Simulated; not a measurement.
**The cluster Rb₄H₄: one molecule under many settings**

How do the results and run time of the cluster Rb₄H₄ respond when the settings are drawn wide?

Computed with an electronic-structure code, Gaussian basis. Level: the settings change from run to run.

1 further run of the same task is left out (set aside as unsound or not needed). Runs told in other sessions of the task aren't counted.

**1. The molecule**

An earlier PBE0-D4/def2-SVP relaxation fixed the geometry. Rb takes a core potential in def2 sets; no spin-orbit term is included.

8 atoms, charge 0, spin multiplicity 1.

Atoms are counted from 1 here; the program's logs count them from 0.

Bond lengths: Rb1–Rb2 4.177 Å, Rb1–Rb4 4.012 Å, Rb1–H5 2.713 Å, Rb1–H6 2.747 Å, Rb1–H8 2.943 Å, Rb2–Rb3 4.012 Å, Rb2–H6 2.942 Å, Rb2–H7 2.714 Å, Rb2–H8 2.747 Å, Rb3–H6 2.659 Å, Rb3–H7 2.584 Å, Rb4–H5 2.583 Å, Rb4–H8 2.659 Å. Angles: Rb2–Rb1–Rb4 82.5°, Rb2–Rb1–H5 122.0°, Rb2–Rb1–H6 44.6°, Rb2–Rb1–H8 41.0°, Rb4–Rb1–H5 39.6°, Rb4–Rb1–H6 127.1°, Rb4–Rb1–H8 41.5°, H5–Rb1–H6 166.6°, H5–Rb1–H8 81.0°, H6–Rb1–H8 85.6°, Rb1–Rb2–Rb3 82.5°, Rb1–Rb2–H6 41.0°, Rb1–Rb2–H7 122.0°, Rb1–Rb2–H8 44.6°, Rb3–Rb2–H6 41.5°, Rb3–Rb2–H7 39.6°, Rb3–Rb2–H8 127.1°, H6–Rb2–H7 81.1° and more.

**2. PBE0/def2-mTZVPP**

Set apart from the defaults: the search for lower states set to off.

in.yaml

```yaml
crystal:
  periodic: [false, false, false]
  atoms:
    - {symbol: Rb, position_ang: [1.116023, 1.765347, 0.012486]}
    - {symbol: Rb, position_ang: [-1.116203, -1.764790, 0.001642]}
    - {symbol: Rb, position_ang: [2.524094, -3.445443, 0.145244]}
    - {symbol: Rb, position_ang: [-2.523325, 3.445444, -0.160697]}
    - {symbol: H, position_ang: [-0.057837, 4.210034, -0.067597]}
    - {symbol: H, position_ang: [1.699205, -0.917518, 0.102302]}
    - {symbol: H, position_ang: [0.058190, -4.211170, 0.054829]}
    - {symbol: H, position_ang: [-1.700156, 0.918107, -0.088210]}
basis:
  gaussian: {orbitals: def2-mTZVPP}
hamiltonian: {xc: {name: PBE0}}
scf: {lower_state_search: off}
output: {forces: true}
```

The run is started by

```bash
$ dft run in.yaml --threads 4 --pin off --events-out ev --progress --plain --max-ram 3916MiB
```

Standard output, cut to the lines that bear on the results:

```text
Functional definition: PBE0
  name "PBE0"
  cite "Adamo & Barone, J. Chem. Phys. 110, 6158 (1999) doi:10.1063/1.478522"
  cite "Perdew, Burke & Ernzerhof, Phys. Rev. Lett. 77, 3865 (1996) doi:10.1103/PhysRevLett.77.3865"
  parent pbe
[...]
1556 factors; integrals over basis functions are off by at most 3.4e-4 eV
[...]
mean field -2685.91574467 eV, -98.7055830376 hartree, gradient 4.1e-6 eV, S^2 0.000000; 0 other end points of the search recorded, 0 dependent functions left out
[...]
reference -2685.91584111 eV, -98.7055865817 hartree; 20, 20 occupied and 132, 132 virtual orbitals, 1556 factors
Total energy: -2685.91584111 eV, -98.7055865817 hartree
Atom 0 at     1.116023     1.765347     0.012486 Å, force     0.000582    -0.008824     0.001733 eV/Å
Atom 1 at    -1.116203    -1.764790     0.001642 Å, force    -0.000656     0.008033    -0.000859 eV/Å
Atom 2 at     2.524094    -3.445443     0.145244 Å, force     0.002714     0.003503     0.000628 eV/Å
Atom 3 at    -2.523325     3.445444    -0.160697 Å, force    -0.004028    -0.003448     0.000293 eV/Å
Atom 4 at    -0.057837     4.210034    -0.067597 Å, force     0.007335     0.017155    -0.000728 eV/Å
Atom 5 at     1.699205    -0.917518     0.102302 Å, force     0.015305     0.003290    -0.000878 eV/Å
Atom 6 at     0.058190    -4.211170     0.054829 Å, force    -0.006523    -0.015410     0.000255 eV/Å
Atom 7 at    -1.700156     0.918107    -0.088210 Å, force    -0.014729    -0.004301    -0.000443 eV/Å
Dipole moment:     0.000823     0.000895    -0.001305 e Å
Checks for a lower state left out: stability, starts, cluster_reference, orbital_swaps, neighbouring_geometries, increment
```

Wall time 2.9 s (4 threads of Arm Neoverse V1, shared host).

Largest force 0.019 eV/Å, dipole 0.01 D.

**3. SPW92/def2-mTZVPP**

Set apart from the defaults: atoms shaken by 0.15 Å.

in.yaml

```yaml
crystal:
  periodic: [false, false, false]
  atoms:
    - {symbol: Rb, position_ang: [1.254946, 1.941558, -0.070592]}
    - {symbol: Rb, position_ang: [-1.297278, -1.889187, -0.177072]}
    - {symbol: Rb, position_ang: [2.304517, -3.337062, 0.200173]}
    - {symbol: Rb, position_ang: [-2.422699, 3.442020, -0.261224]}
    - {symbol: H, position_ang: [-0.207931, 4.276323, 0.078904]}
    - {symbol: H, position_ang: [1.910602, -0.927577, 0.233352]}
    - {symbol: H, position_ang: [0.221306, -4.104083, -0.160089]}
    - {symbol: H, position_ang: [-1.776656, 1.153116, -0.313060]}
basis:
  gaussian: {orbitals: def2-mTZVPP}
hamiltonian: {xc: {name: SPW92}}
output: {forces: true}
```

Same command.

Standard output, cut to the lines that bear on the results:

```text
Functional definition: SPW92
  name "SPW92"
  cite "Dirac, Proc. Camb. Phil. Soc. 26, 376 (1930) doi:10.1017/S0305004100016108"
  cite "Slater, Phys. Rev. 81, 385 (1951) doi:10.1103/PhysRev.81.385"
  cite "Perdew & Wang, Phys. Rev. B 45, 13244 (1992) doi:10.1103/PhysRevB.45.13244"
[...]
1528 factors; their error is unknown
[...]
mean field -2674.16962362 eV, -98.2739210508 hartree, gradient 6.1e-5 eV, S^2 0.000000; 0 other end points of the search recorded, 0 dependent functions left out
[...]
reference -2674.16976834 eV, -98.2739263692 hartree; 20, 20 occupied and 132, 132 virtual orbitals, 1528 factors
Total energy: -2674.16976834 eV, -98.2739263692 hartree
Atom 0 at     1.254946     1.941558    -0.070592 Å, force    -0.192110    -0.201532     0.061721 eV/Å
Atom 1 at    -1.297278    -1.889187    -0.177072 Å, force     0.140488     0.332408    -0.004030 eV/Å
Atom 2 at     2.304517    -3.337062     0.200173 Å, force     1.125587    -0.081372     0.160792 eV/Å
Atom 3 at    -2.422699     3.442020    -0.261224 Å, force    -0.570625     0.382619    -0.027992 eV/Å
Atom 4 at    -0.207931     4.276323     0.078904 Å, force     0.509174     0.000673     0.027064 eV/Å
Atom 5 at     1.910602    -0.927577     0.233352 Å, force    -0.305690     0.563165    -0.057162 eV/Å
Atom 6 at     0.221306    -4.104083    -0.160089 Å, force    -1.026188    -0.182475    -0.147635 eV/Å
Atom 7 at    -1.776656     1.153116    -0.313060 Å, force     0.319365    -0.813485    -0.012758 eV/Å
Dipole moment:    -0.194416    -0.195832    -0.085977 e Å
```

Run time: 1.9 s. Hardware: 4 threads of Arm Neoverse V1, shared host.

Largest force 1.140 eV/Å, dipole 1.39 D.

**4. B3LYP/def2-SVP**

This run has coordinates scaled by 1.12, D3(BJ) dispersion.

in.yaml

```yaml
crystal:
  periodic: [false, false, false]
  atoms:
    - {symbol: Rb, position_ang: [1.249946, 1.977189, 0.013985]}
    - {symbol: Rb, position_ang: [-1.250148, -1.976565, 0.001839]}
    - {symbol: Rb, position_ang: [2.826985, -3.858896, 0.162674]}
    - {symbol: Rb, position_ang: [-2.826124, 3.858897, -0.179980]}
    - {symbol: H, position_ang: [-0.064778, 4.715238, -0.075709]}
    - {symbol: H, position_ang: [1.903109, -1.027621, 0.114579]}
    - {symbol: H, position_ang: [0.065173, -4.716511, 0.061408]}
    - {symbol: H, position_ang: [-1.904175, 1.028279, -0.098796]}
basis:
  gaussian: {orbitals: def2-SVP}
hamiltonian: {xc: {name: B3LYP}, dispersion: d3bj}
scf: {omitted_lower_state_checks: [starts]}
output: {forces: true}
```

Same command.

Standard output, cut to the lines that bear on the results:

```text
Functional definition: B3LYP
  name "B3LYP"
  cite "Stephens, Devlin, Chabalowski & Frisch, J. Phys. Chem. 98, 11623 (1994) doi:10.1021/j100096a001"
  cite "Becke, Phys. Rev. A 38, 3098 (1988) doi:10.1103/PhysRevA.38.3098"
  cite "Lee, Yang & Parr, Phys. Rev. B 37, 785 (1988) doi:10.1103/PhysRevB.37.785"
  cite "Vosko, Wilk & Nusair, Can. J. Phys. 58, 1200 (1980) doi:10.1139/p80-159"
[...]
1120 factors; integrals over basis functions are off by at most 2.9e-4 eV
[...]
mean field -2687.54940670 eV, -98.7656190098 hartree, gradient 5.8e-5 eV, S^2 0.000000; 0 other end points of the search recorded, 0 dependent functions left out
[...]
reference -2687.54978791 eV, -98.7656330192 hartree; 20, 20 occupied and 96, 96 virtual orbitals, 1120 factors
Total energy: -2687.84301136 eV, -98.7764087820 hartree
Atom 0 at     1.249946     1.977189     0.013985 Å, force    -0.324426    -0.077439    -0.007105 eV/Å
Atom 1 at    -1.250148    -1.976565     0.001839 Å, force     0.324279     0.077380     0.003895 eV/Å
Atom 2 at     2.826985    -3.858896     0.162674 Å, force    -0.559564     0.243494    -0.022274 eV/Å
Atom 3 at    -2.826124     3.858897    -0.179980 Å, force     0.558952    -0.243727     0.027615 eV/Å
Atom 4 at    -0.064778     4.715238    -0.075709 Å, force    -0.221834    -0.330826    -0.005968 eV/Å
Atom 5 at     1.903109    -1.027621     0.114579 Å, force    -0.047693    -0.049971    -0.007626 eV/Å
Atom 6 at     0.065173    -4.716511     0.061408 Å, force     0.222331     0.331700     0.007817 eV/Å
Atom 7 at    -1.904175     1.028279    -0.098796 Å, force     0.047955     0.049389     0.003646 eV/Å
Dipole moment:     0.000953     0.001062    -0.001672 e Å
Checks for a lower state left out: starts
```

It took 2.9 s on 4 threads of Arm Neoverse V1, shared host.

Largest force 0.611 eV/Å, dipole 0.01 D.

**5. PBEsol/def2-mTZVP**

Set apart from the defaults: charge -1, multiplicity 2, restricted open-shell orbitals, D4 dispersion, relativity set to scalar.

in.yaml

```yaml
crystal:
  periodic: [false, false, false]
  atoms:
    - {symbol: Rb, position_ang: [1.116023, 1.765347, 0.012486]}
    - {symbol: Rb, position_ang: [-1.116203, -1.764790, 0.001642]}
    - {symbol: Rb, position_ang: [2.524094, -3.445443, 0.145244]}
    - {symbol: Rb, position_ang: [-2.523325, 3.445444, -0.160697]}
    - {symbol: H, position_ang: [-0.057837, 4.210034, -0.067597]}
    - {symbol: H, position_ang: [1.699205, -0.917518, 0.102302]}
    - {symbol: H, position_ang: [0.058190, -4.211170, 0.054829]}
    - {symbol: H, position_ang: [-1.700156, 0.918107, -0.088210]}
basis:
  gaussian: {orbitals: def2-mTZVP}
total_charge: -1
magnetization: {spin_polarized: false, initial_magnetization: 1}
hamiltonian: {xc: {name: PBEsol}, dispersion: d4, pseudopotentials: {relativity: scalar}}
scf: {omitted_lower_state_checks: [starts]}
```

Same command.

Standard output:

```text
Functional definition: PBEsol
  name "PBEsol"
  cite "Perdew et al., Phys. Rev. Lett. 100, 136406 (2008) doi:10.1103/PhysRevLett.100.136406"
  cite "Perdew, Burke & Ernzerhof, Phys. Rev. Lett. 77, 3865 (1996) doi:10.1103/PhysRevLett.77.3865"
  parent pbesol
  exchange = pbesol_x
  correlation = pbesol_c
these checks for a lower state are left out or cut short: starts
1472 factors; their error is unknown
mean field evaluation 1: about -2673.9692 eV, gradient 2.6e1 eV
mean field evaluation 2: about -2645.6684 eV, gradient 4.8e1 eV
mean field evaluation 4: about -2677.7883 eV, gradient 5.2e0 eV
mean field evaluation 8: about -2677.7883 eV, gradient 5.2e0 eV
mean field evaluation 16: about -2678.0655 eV, gradient 5.3e-4 eV
mean field -2678.06550569 eV, -98.4170920761 hartree, gradient 1.1e-5 eV, S^2 0.750000; 0 other end points of the search recorded, 0 dependent functions left out
reference -2678.06557480 eV, -98.4170946159 hartree; 21, 20 occupied and 123, 124 virtual orbitals, 1472 factors
Total energy: -2678.30897809 eV, -98.4260395217 hartree
Relativity: scalar
Checks for a lower state left out: starts
```

Run time: 8 s. Hardware: 4 threads of Arm Neoverse V1, shared host.

**6. All runs side by side**

| level | charge | multiplicity | geometry | functions | energy (eV) | time |
| --- | --- | --- | --- | --- | --- | --- |
| PBE0/def2-mTZVPP | 0 | 1 | relaxed | 152 | -2685.916 | 2.9 s |
| SPW92/def2-mTZVPP | 0 | 1 | shaken | 152 | -2674.170 | 1.9 s |
| B3LYP/def2-SVP | 0 | 1 | scaled | 116 | -2687.843 | 2.9 s |
| PBEsol/def2-mTZVP | -1 | 2 | relaxed | 144 | -2678.309 | 8 s |

**7. What came out**

```
quantity                     value
    runs                         4
quickest  SPW92/def2-mTZVPP, 1.9 s
 slowest    PBEsol/def2-mTZVP, 8 s
```

**Reading.** The runs differ in state or geometry as well as level, so their energies can't be set against each other. PBEsol/def2-mTZVP took 4 times as long as SPW92/def2-mTZVPP. The jobs differ in tasks and options as well as level. At the PBE0-D4/def2-SVP geometry and in the same state, the sound runs without point charges leave forces up to 0.02 eV/Å (PBE0/def2-mTZVPP), against 1.1 eV/Å where the atoms were moved.
